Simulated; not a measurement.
# Li5SbO5: a trial structure relaxed, part 3 of 3

Aim: relax Li5SbO5 from this start, structure reported for this formula (C2/m, No. 12), and see where it ends.

DFT PBE, scalar-relativistic, plane waves, PAW.

**4. Full relaxation**

Contents of input.yaml:

```yaml
crystal:
  lattice:
    - [4.8959672795, -2.0296745095, 0.0]
    - [4.8959672795, 2.0296745095, 0.0]
    - [-1.9144631692, 0.0, 5.5352679202]
  atoms:
    - { symbol: Li, position: [0.3108618262, 0.3108618262, 0.1385646362] }
    - { symbol: Li, position: [0.6891381738, 0.6891381738, 0.8614353638] }
    - { symbol: Li, position: [0.0, 0.0, 0.5] }
    - { symbol: Li, position: [0.2869673929, 0.2869673929, 0.6569058929] }
    - { symbol: Li, position: [0.7130326071, 0.7130326071, 0.3430941071] }
    - { symbol: Sb, position: [0.0, 0.0, 0.0] }
    - { symbol: O, position: [0.143775506, 0.143775506, 0.8246418024] }
    - { symbol: O, position: [0.856224494, 0.856224494, 0.1753581976] }
    - { symbol: O, position: [0.1582417574, 0.1582417574, 0.3175250368] }
    - { symbol: O, position: [0.8417582426, 0.8417582426, 0.6824749632] }
    - { symbol: O, position: [0.5, 0.5, 0.0] }
basis:
  ecutwfc: 420
kpoints:
  mp_grid: { grid: [6, 6, 4] }
hamiltonian:
  xc: pbe
scf:
  occupations: { method: gaussian, width: 0.02 }
output:
  forces: true
  stress: true
  eigenvalues: true
relax:
  adjacent_minimum: "off"
  f_tol: 0.01
  max_steps: 80
  cell: { stress_tol: 0.05 }
```

Launch:

```console
dft run input.yaml --threads 1 --pin off --max-ram 2560MiB --backend cpu --events-out ev --progress --plain --runs-dir out
```

The log of the run:

```text
Warning: RAYON_NUM_THREADS=1 ignored (pool sized by the plan → 1); use --threads N
Engine: dft, aarch64-unknown-linux-gnu
Pseudopotentials: kind: paw
Pseudopotential: Li, paw, valence charge 3, recommended cutoff 420 eV (normal), Li.paw
Pseudopotential: Sb, paw, valence charge 15, recommended cutoff 420 eV (normal), Sb.paw
Pseudopotential: O, paw, valence charge 6, recommended cutoff 420 eV (normal), O.paw
Functional definition: PBE
  parameter kappa = 0.804
  parameter beta = 0.06672455060314922
  exchange = pbe_x(kappa = kappa, mu = beta*pi^2/3)
  correlation = pbe_c(beta = beta)
Crystal: 11 atoms, lattice volume = 110.010 Å³
Basis set: ecut = 420 eV, 2121 PW (Γ), exchange–correlation on 72×72×80 points (8 copies of the dense FFT grid, shifted against one another)
Bands: 41, of which v1, the nominal top of the filled ones, is band 30 counted from 1 (29 counted from 0)
Symmetry: 4 space group operations
Space group: C2/m (ITA 12), of the structure as read, at distance tolerance 4.8e-5 Å
k-points: 47 of 144
Non-local potential: Li, projectors of the file, l = 0: 3, l = 1: 2, l = 2: 1
Non-local potential: Sb, projectors of the file, l = 0: 2, l = 1: 2, l = 2: 2, l = 3: 2
Non-local potential: O, projectors of the file, l = 0: 2, l = 1: 2, l = 2: 1
PAW form: soft (Blöchl's): semilocal exchange-correlation on the pseudo side does not see the compensation charge
PAW one-centre angular grid: Li, 110 points (default); XC on 64 Gauss nodes
PAW one-centre angular grid: Sb, 590 points (default); XC on 64 Gauss nodes
PAW one-centre angular grid: O, 110 points (default); XC on 64 Gauss nodes
Initial density: superposition of atomic densities (neutral atoms: chi_scale 0, normalization atom), corrected by the library's trained network
Initial wavefunctions: pseudopotential atomic-orbital guess
Functional: x = pbe(κ = 0.804, μ = 0.2195149727645171), c = pbe(β = 0.06672455060314922)
SCF iter   1: F=—  HF=-10353.247964 eV  |F-HF|=—  |Δ(HF+E_count)|=         —  Δρ=1.47e-3  dr2=1.05e-3  ethr=1.77e-3  ⟨swp⟩=7.4  Hψ=9314  notcnv=0  defer=23
preconditioner: auto → Resta (q_TF=auto, 2.466 Å⁻¹)  ε∞=3.2  [insulator: Δε(μ)=3.016 eV  Ē_g=14.937 eV  σ=0.020 eV  W_gap=1.00  n_scr=24 (ndim 8)  ℏωp=22.4 eV  f_vac=0.092  D(μ)=0.00/eV (n_scr^D=0)  ε∞_Penn≈3.2]
SCF iter   2: F=—  HF=-10353.247883 eV  |F-HF|=—  |Δ(HF+E_count)|=   8.16e-5  Δρ=7.39e-4  dr2=2.28e-4  ethr=1.76e-6  ⟨swp⟩=2.4  Hψ=3727  notcnv=0  defer=230
SCF iter   3: F=—  HF=-10353.248293 eV  |F-HF|=—  |Δ(HF+E_count)|=   4.10e-4  Δρ=2.75e-4  dr2=5.47e-5  ethr=3.80e-7  ⟨swp⟩=2.0  Hψ=2487  notcnv=0  defer=230
SCF iter   4: F=—  HF=-10353.248477 eV  |F-HF|=—  |Δ(HF+E_count)|=   1.84e-4  Δρ=6.55e-5  dr2=5.49e-6  ethr=9.12e-8  ⟨swp⟩=2.0  Hψ=2682  notcnv=0  defer=230
SCF iter   5: F=—  HF=-10353.248487 eV  |F-HF|=—  |Δ(HF+E_count)|=   1.09e-5  Δρ=3.39e-5  dr2=1.49e-6  ethr=9.15e-9  ⟨swp⟩=2.0  Hψ=2811  notcnv=0  defer=230
SCF iter   6: F=—  HF=-10353.248489 eV  |F-HF|=—  |Δ(HF+E_count)|=   1.84e-6  Δρ=1.42e-5  dr2=2.27e-7  ethr=2.48e-9  ⟨swp⟩=2.0  Hψ=2588  notcnv=0  defer=230
SCF iter   7: F=—  HF=-10353.248490 eV  |F-HF|=—  |Δ(HF+E_count)|=   2.88e-7  Δρ=1.46e-5  dr2=2.14e-7  ethr=1.67e-10  ⟨swp⟩=11.4  Hψ=9912  notcnv=0
SCF iter   8: F=-10353.248490 eV  HF=-10353.248490 eV  |F-HF|=7.41e-9  |Δ(HF+E_count)|=   2.02e-9  Δρ=3.08e-6  dr2=1.32e-8  ethr=1.67e-10  ⟨swp⟩=3.4  Hψ=7031  notcnv=0
SCF 1 converged in 8 iterations: F = -10353.248490 eV  dr2 = 1.32e-8
relax step   1: F+E_penalty+E_count = -10353.24848963 eV  Δ(F+E_penalty+E_count) = +0.000e0 eV  max|allowed force component| = 1.809e-2 eV/Å  Δτ_max = 0.0000 Å  P = +0.271 GPa  Ω = 110.010 Å³  (8 SCF iters, dr2 threshold 1.00e-7 eV, accepted)
Crystal: 11 atoms, lattice volume = 110.173 Å³
Initial density: handed on by an earlier stage of this run
Initial wavefunctions: those handed on with the density
iter 1 solved again at ethr=8.70e-8 eV; its pass at ethr=3.10e-3 eV (dr2=5.22e-5 eV) is discarded
SCF iter   1: F=—  HF=-10353.248121 eV  |F-HF|=—  |Δ(HF+E_count)|=         —  Δρ=2.20e-4  dr2=4.26e-5  ethr=8.70e-8  ⟨swp⟩=2.0  Hψ=7427  notcnv=0
preconditioner: auto → Resta (q_TF=auto, 2.465 Å⁻¹)  ε∞=3.2  [insulator: Δε(μ)=2.999 eV  Ē_g=14.922 eV  σ=0.020 eV  W_gap=1.00  n_scr=24 (ndim 8)  ℏωp=22.4 eV  f_vac=0.091  D(μ)=0.00/eV (n_scr^D=0)  ε∞_Penn≈3.2]
SCF iter   2: F=—  HF=-10353.248179 eV  |F-HF|=—  |Δ(HF+E_count)|=   5.78e-5  Δρ=9.83e-5  dr2=6.30e-6  ethr=7.10e-8  ⟨swp⟩=2.0  Hψ=2532  notcnv=0
SCF iter   3: F=—  HF=-10353.248179 eV  |F-HF|=—  |Δ(HF+E_count)|=   2.96e-7  Δρ=4.17e-5  dr2=2.06e-6  ethr=1.05e-8  ⟨swp⟩=2.1  Hψ=3109  notcnv=0
SCF iter   4: F=-10353.248179 eV  HF=-10353.248179 eV  |F-HF|=4.71e-8  |Δ(HF+E_count)|=   1.83e-7  Δρ=1.78e-5  dr2=3.25e-7  ethr=5.88e-10  ⟨swp⟩=5.3  Hψ=8213  notcnv=0
SCF 2 converged in 4 iterations: F = -10353.248179 eV  dr2 = 3.25e-7
relax step   2: F+E_penalty+E_count = -10353.24817915 eV  Δ(F+E_penalty+E_count) = +3.105e-4 eV  max|allowed force component| = 6.397e-3 eV/Å  Δτ_max = 0.0013 Å  P = +0.104 GPa  Ω = 110.173 Å³  energy of the carried Pulay correction = -5.595e-4 eV  (4 SCF iters, dr2 threshold 3.53e-7 eV, accepted)
Crystal: 11 atoms, lattice volume = 110.300 Å³
Basis set: ecut = 420 eV, 2129 PW (Γ), exchange–correlation on 72×72×80 points (8 copies of the dense FFT grid, shifted against one another)
iter 1 solved again at ethr=4.93e-8 eV; its pass at ethr=3.10e-3 eV (dr2=2.96e-5 eV) is discarded
SCF iter   1: F=—  HF=-10353.247737 eV  |F-HF|=—  |Δ(HF+E_count)|=         —  Δρ=1.62e-4  dr2=2.47e-5  ethr=4.93e-8  ⟨swp⟩=2.1  Hψ=7430  notcnv=0  defer=1
preconditioner: auto → Resta (q_TF=auto, 2.465 Å⁻¹)  ε∞=3.2  [insulator: Δε(μ)=2.995 eV  Ē_g=14.913 eV  σ=0.020 eV  W_gap=1.00  n_scr=24 (ndim 8)  ℏωp=22.4 eV  f_vac=0.092  D(μ)=0.00/eV (n_scr^D=0)  ε∞_Penn≈3.2]
SCF iter   2: F=—  HF=-10353.247796 eV  |F-HF|=—  |Δ(HF+E_count)|=   5.97e-5  Δρ=7.30e-5  dr2=4.40e-6  ethr=4.12e-8  ⟨swp⟩=2.0  Hψ=2544  notcnv=0
SCF iter   3: F=—  HF=-10353.247796 eV  |F-HF|=—  |Δ(HF+E_count)|=   5.15e-8  Δρ=3.00e-5  dr2=1.31e-6  ethr=7.34e-9  ⟨swp⟩=2.5  Hψ=3096  notcnv=0
SCF iter   4: F=—  HF=-10353.247797 eV  |F-HF|=—  |Δ(HF+E_count)|=   2.72e-7  Δρ=1.15e-5  dr2=1.63e-7  ethr=2.18e-9  ⟨swp⟩=2.0  Hψ=2460  notcnv=0
SCF iter   5: F=-10353.247797 eV  HF=-10353.247797 eV  |F-HF|=1.34e-9  |Δ(HF+E_count)|=   1.02e-7  Δρ=8.09e-6  dr2=6.86e-8  ethr=1.19e-10  ⟨swp⟩=5.9  Hψ=7951  notcnv=0
SCF 3 converged in 5 iterations: F = -10353.247797 eV  dr2 = 6.86e-8
relax step   3: F+E_penalty+E_count = -10353.24779667 eV  Δ(F+E_penalty+E_count) = +3.825e-4 eV  max|allowed force component| = 3.306e-3 eV/Å  Δτ_max = 0.0008 Å  P = -0.013 GPa  Ω = 110.300 Å³  energy of the carried Pulay correction = -9.935e-4 eV  (5 SCF iters, dr2 threshold 7.15e-8 eV, accepted)
Crystal: 11 atoms, lattice volume = 110.283 Å³
iter 1 solved again at ethr=1.29e-8 eV; its pass at ethr=3.10e-3 eV (dr2=7.71e-6 eV) is discarded
SCF iter   1: F=—  HF=-10353.247794 eV  |F-HF|=—  |Δ(HF+E_count)|=         —  Δρ=1.02e-4  dr2=8.05e-6  ethr=1.29e-8  ⟨swp⟩=2.0  Hψ=7415  notcnv=0
preconditioner: auto → Resta (q_TF=auto, 2.465 Å⁻¹)  ε∞=3.2  [insulator: Δε(μ)=2.994 eV  Ē_g=14.914 eV  σ=0.020 eV  W_gap=1.00  n_scr=24 (ndim 8)  ℏωp=22.4 eV  f_vac=0.092  D(μ)=0.00/eV (n_scr^D=0)  ε∞_Penn≈3.2]
SCF iter   2: F=—  HF=-10353.247861 eV  |F-HF|=—  |Δ(HF+E_count)|=   6.75e-5  Δρ=5.66e-5  dr2=1.98e-6  ethr=1.29e-8  ⟨swp⟩=2.0  Hψ=3336  notcnv=0
SCF iter   3: F=—  HF=-10353.247862 eV  |F-HF|=—  |Δ(HF+E_count)|=   6.21e-7  Δρ=2.59e-5  dr2=6.73e-7  ethr=3.31e-9  ⟨swp⟩=2.0  Hψ=2480  notcnv=0
SCF iter   4: F=—  HF=-10353.247862 eV  |F-HF|=—  |Δ(HF+E_count)|=   4.41e-8  Δρ=5.03e-6  dr2=2.41e-8  ethr=1.12e-9  ⟨swp⟩=2.4  Hψ=2366  notcnv=0
SCF iter   5: F=—  HF=-10353.247862 eV  |F-HF|=—  |Δ(HF+E_count)|=   3.08e-9  Δρ=2.78e-6  dr2=6.54e-9  ethr=1.08e-11  ⟨swp⟩=5.6  Hψ=6665  notcnv=0
SCF iter   6: F=-10353.247862 eV  HF=-10353.247862 eV  |F-HF|=1.27e-11  |Δ(HF+E_count)|=   1.18e-9  Δρ=9.37e-7  dr2=7.73e-10  ethr=1.08e-11  ⟨swp⟩=4.0  Hψ=5721  notcnv=0
SCF 4 converged in 6 iterations: F = -10353.247862 eV  dr2 = 7.73e-10
relax step   4: F+E_penalty+E_count = -10353.24786199 eV  Δ(F+E_penalty+E_count) = -6.533e-5 eV  max|allowed force component| = 2.906e-3 eV/Å  Δτ_max = 0.0013 Å  P = -0.006 GPa  Ω = 110.283 Å³  energy of the carried Pulay correction = -9.341e-4 eV  (6 SCF iters, dr2 threshold 6.45e-9 eV, accepted)
Initial wavefunctions: pseudopotential atomic-orbital guess (no wavefunctions were taken with the density)
iter 1 solved again at ethr=7.98e-8 eV; its pass at ethr=3.10e-3 eV (dr2=4.79e-5 eV) is discarded
SCF iter   1: F=—  HF=-10353.248629 eV  |F-HF|=—  |Δ(HF+E_count)|=         —  Δρ=4.13e-5  dr2=9.48e-8  ethr=7.98e-8  ⟨swp⟩=3.7  Hψ=14572  notcnv=0
SCF iter   2: F=—  HF=-10353.248729 eV  |F-HF|=—  |Δ(HF+E_count)|=   9.98e-5  Δρ=2.05e-5  dr2=2.46e-8  ethr=1.58e-10  ⟨swp⟩=2.5  Hψ=3398  notcnv=0
SCF iter   3: F=—  HF=-10353.248739 eV  |F-HF|=—  |Δ(HF+E_count)|=   1.02e-5  Δρ=7.27e-6  dr2=3.05e-9  ethr=4.09e-11  ⟨swp⟩=2.0  Hψ=2496  notcnv=0
SCF iter   4: F=—  HF=-10353.248740 eV  |F-HF|=—  |Δ(HF+E_count)|=   1.38e-6  Δρ=7.47e-7  dr2=4.57e-10  ethr=5.09e-12  ⟨swp⟩=2.0  Hψ=2867  notcnv=0
SCF iter   5: F=-10353.248740 eV  HF=-10353.248740 eV  |F-HF|=2.60e-10  |Δ(HF+E_count)|=  2.13e-10  Δρ=2.03e-7  dr2=2.18e-11  ethr=1.00e-12  ⟨swp⟩=6.2  Hψ=6870  notcnv=0
SCF 5 converged in 5 iterations: F = -10353.248740 eV  dr2 = 2.18e-11
relax step   5: F+E_penalty+E_count = -10353.24874029 eV  Δ(F+E_penalty+E_count) = -8.783e-4 eV  max|allowed force component| = 2.909e-3 eV/Å  Δτ_max = 0.0000 Å  P = +0.008 GPa  Ω = 110.283 Å³  stress off target by 3.25e-2 GPa  SCF on the basis re-selected at this cell (its energy is not comparable with the rows above)  (5 SCF iters)
basis re-selected at this cell: Δ(F+E_penalty+E_count) = -8.783e-4 eV, ΔP = +0.014 GPa vs the last step (what re-selecting the basis moved, of the pressure what is left beyond the Pulay correction that the steps carried, after the strain that the cell walked since its last selection, with what the two solves' SCF thresholds leave and, on support functions, any second-order correction that the steps lacked; it is no measure of the basis error at this ecutwfc). This SCF's stress stands 3.25e-2 GPa from its target on what of the cell is left free (relax.cell.stress_tol is 5.00e-2 GPa) and its largest allowed force component is 2.91e-3 eV/Å (relax.f_tol is 1.00e-2 eV/Å): within both
SCF converged after 5 iterations
Free energy (F): -10353.248740 eV
Harris-Foulkes:  -10353.248740 eV  (|F-HF|=2.60e-10)
Internal energy: -10353.248740 eV  (E = F + TS)
E sigma→0 (E₀):  -10353.248740 eV
Fermi energy:    6.294607 eV
--- Per-component energies (eV) ---
  E_band       = -652.764477
  E_kinetic    = 1203.805989
  E_local      = -4580.499227  (includes V_loc(G=0)·N_el)
  E_nonlocal   = 445.873057
  E_hartree    = 1837.238225
  E_xc         = -566.328106
  E_vxc        = -643.545962  (∫ρ·V_xc dr)
  E_paw        = -5480.873261  (= ΣΔE_a)
  E_vpaw       = -752.887155  (= ΣTr[D̂ρ^β])
  E_aug_tail   = 0.012299  (compensation charges beyond the density's cutoff)
  E_ewald      = -3212.477715
  E_smearing   = -0.000000  (= −TS)
  E_closure    = 0.000000  (closes the sum)
  Σ components = -10353.248740   (vs F -10353.248740, Δ=0.00e0)
--- Forces (eV/Å), atoms counted from 1 ---
  atom   1  Li    -0.00101406     0.00000000    -0.00054479
  atom   2  Li     0.00101406    -0.00000000     0.00054479
  atom   3  Li    -0.00000000     0.00000000     0.00000000
  atom   4  Li    -0.00140790     0.00000000    -0.00007843
  atom   5  Li     0.00140790    -0.00000000     0.00007843
  atom   6  Sb     0.00000000     0.00000000     0.00000000
  atom   7  O     -0.00192149     0.00000000     0.00059705
  atom   8  O      0.00192149    -0.00000000    -0.00059705
  atom   9  O     -0.00198474     0.00000000    -0.00290931
  atom  10  O      0.00198474    -0.00000000     0.00290931
  atom  11  O      0.00000000     0.00000000    -0.00000000
  max |Σ_I F_I| component: 4.34e-19 eV/Å
--- Stress (GPa, compression-positive) ---
       -0.000170       0.000000       0.005687
        0.000000       0.032540      -0.000000
        0.005686      -0.000000      -0.007589
  P = ⅓ Tr σ = 0.0083 GPa (0.083 kbar)
--- Band table (eV; the first three rows and the last of 47) ---
  k-point 0: bands = ["-38.3602", "-38.1703", "-38.1325", "-38.0378", "-38.0120", "-23.4398", "-23.3097", "-23.2107", "-23.1862", "-23.1175", "-13.3080", "-11.5316", "-11.2840", "-10.9333", "-10.5860", "-1.4574", "-0.8930", "0.0659", "1.1746", "2.0092", "2.4753", "3.1615", "3.4494", "3.5414", "3.6376", "3.7357", "4.0949", "4.1511", "4.1993", "4.5505", "7.7918", "10.3348", "12.8465", "13.6322", "14.6828", "14.7243", "15.2697", "15.6728", "16.2267", "16.5667", "16.9388"]
  k-point 1: bands = ["-38.3601", "-38.1697", "-38.1328", "-38.0391", "-38.0112", "-23.4398", "-23.3098", "-23.2107", "-23.1862", "-23.1176", "-13.2946", "-11.5578", "-11.3227", "-10.9003", "-10.5766", "-1.2827", "-0.8955", "0.2061", "0.9362", "2.0989", "2.5674", "3.1436", "3.2389", "3.4458", "3.7408", "3.7566", "3.8069", "4.0856", "4.1854", "4.4244", "8.2867", "10.3619", "13.2730", "13.3108", "14.6075", "14.7430", "15.3366", "15.6737", "16.2467", "16.3301", "17.1226"]
  k-point 2: bands = ["-38.3601", "-38.1692", "-38.1330", "-38.0402", "-38.0103", "-23.4399", "-23.3099", "-23.2107", "-23.1862", "-23.1177", "-13.2807", "-11.6024", "-11.3224", "-10.8956", "-10.5601", "-1.0628", "-0.8976", "0.3559", "0.6708", "2.2094", "2.6918", "3.0808", "3.1251", "3.2245", "3.5270", "3.6826", "3.8887", "4.0238", "4.2112", "4.3505", "8.8112", "10.3189", "12.9816", "13.8565", "14.4650", "14.7567", "15.6195", "15.6770", "15.6922", "16.2812", "17.2388"]
  k-point 46: bands = ["-38.3597", "-38.1687", "-38.1332", "-38.0409", "-38.0102", "-23.4396", "-23.3099", "-23.2104", "-23.1862", "-23.1175", "-13.1891", "-11.6609", "-11.2851", "-10.8594", "-10.7689", "-1.1813", "-1.0012", "0.8776", "1.1669", "2.7099", "2.7598", "2.7944", "3.1269", "3.1650", "3.2330", "3.6472", "3.7419", "3.8444", "4.1536", "4.2026", "8.6659", "10.9247", "12.8972", "13.7126", "14.0252", "15.1221", "15.1707", "15.2309", "16.0068", "16.4656", "16.7767"]
--- Relaxed structure (4 steps of the walk, 4 accepted, 1 SCFs on fresh bases) ---
  F+E_penalty+E_count = -10353.24874029 eV   max|allowed force component| = 2.909e-3 eV/Å   (the final SCF, on the basis selected at the relaxed cell)
  cell:  # Å, volume = 110.2826 Å³
    - [4.898252771949253, -2.0325890483909728, -0.0009661888231415309]
    - [4.898252771949253, 2.0325890483909728, -0.0009661888231415309]
    - [-1.916449212929476, 0.0, 5.538804088727116]
  atoms:
    - { symbol: Li, position: [0.3109647590415094, 0.3109647590415094, 0.13869804855125417] }
    - { symbol: Li, position: [0.6890352409584906, 0.6890352409584906, 0.8613019514487459] }
    - { symbol: Li, position: [-1.3877787807814457e-17, -1.3877787807814457e-17, 0.5] }
    - { symbol: Li, position: [0.286982427529494, 0.286982427529494, 0.6569658706364452] }
    - { symbol: Li, position: [0.713017572470506, 0.713017572470506, 0.3430341293635548] }
    - { symbol: Sb, position: [1.0936175352049606e-21, 1.0936175352049606e-21, 4.451628867982477e-22] }
    - { symbol: O, position: [0.1438492824765591, 0.1438492824765591, 0.8250374835083759] }
    - { symbol: O, position: [0.8561507175234411, 0.8561507175234411, 0.17496251649162417] }
    - { symbol: O, position: [0.15832891501844912, 0.15832891501844912, 0.3174872666771354] }
    - { symbol: O, position: [0.8416710849815507, 0.8416710849815507, 0.6825127333228646] }
    - { symbol: O, position: [0.5, 0.5, -2.710505431213761e-20] }
```

Wall time 68 s (1 thread of Arm Neoverse V1, shared host); peak memory 0.48 GiB.

The steps of the relaxation:

```csv
step,energy from step 1 (eV/cell),largest force component (eV/Å),pressure (GPa),volume (Å³)
1,0.0000,0.0181,0.27,110.01
2,0.0003,0.0064,0.10,110.17
3,0.0007,0.0033,-0.01,110.30
4,0.0006,0.0029,-0.01,110.28
5,-0.0003,0.0029,0.01,110.28
```

Step 1 is the start. Step 5 repeats the geometry before it on a plane-wave basis chosen anew for that cell, so its energy need not be comparable with the rows above.

Lengths and angles in the start's conventional setting:

|  | before | after | change |
| --- | --- | --- | --- |
| a (Å) | 9.792 | 9.797 | 0.0 % |
| b (Å) | 4.059 | 4.065 | +0.1 % |
| c (Å) | 5.857 | 5.861 | +0.1 % |
| β (°) | 109.08 | 109.10 | 0.0 % |
| volume (Å³/atom) | 10.00 | 10.03 | +0.2 % |
| shortest distance (Å) | 1.957 | 1.960 | +0.1 % |
| space group (0.01 Å) | C2/m | C2/m | same |

Forces and stress were held to the start's 4 operations: a distortion of lower symmetry was not tested.

**5. Results**

This closing draws on all 3 parts. Changes of volume or cell count from the first structure of part 1.

Formation energies count from the elements, computed with the same settings in runs not shown here.

```
                          quantity                                                                       value
               cell (conventional)  a = 9.797 Å, b = 4.065 Å, c = 5.861 Å, α = 90.00°, β = 109.10°, γ = 90.00°
                       space group                                                               C2/m (No. 12)
                            volume                                                               10.03 Å³/atom
                   gap on the mesh                                                                     2.99 eV
formation energy from the elements                                                              -1.862 eV/atom
```

**Reading.** The space group stayed C2/m, and from the first guess the volume went from 9.64 to 10.03 Å³/atom. With -1.86 eV/atom it lies under the elements, which doesn't yet make it stable against other compounds of them. Spin-orbit coupling is left out, which matters for the bands of Sb.

The gaps are Kohn-Sham values of a semilocal functional, not quasiparticle or optical gaps. 
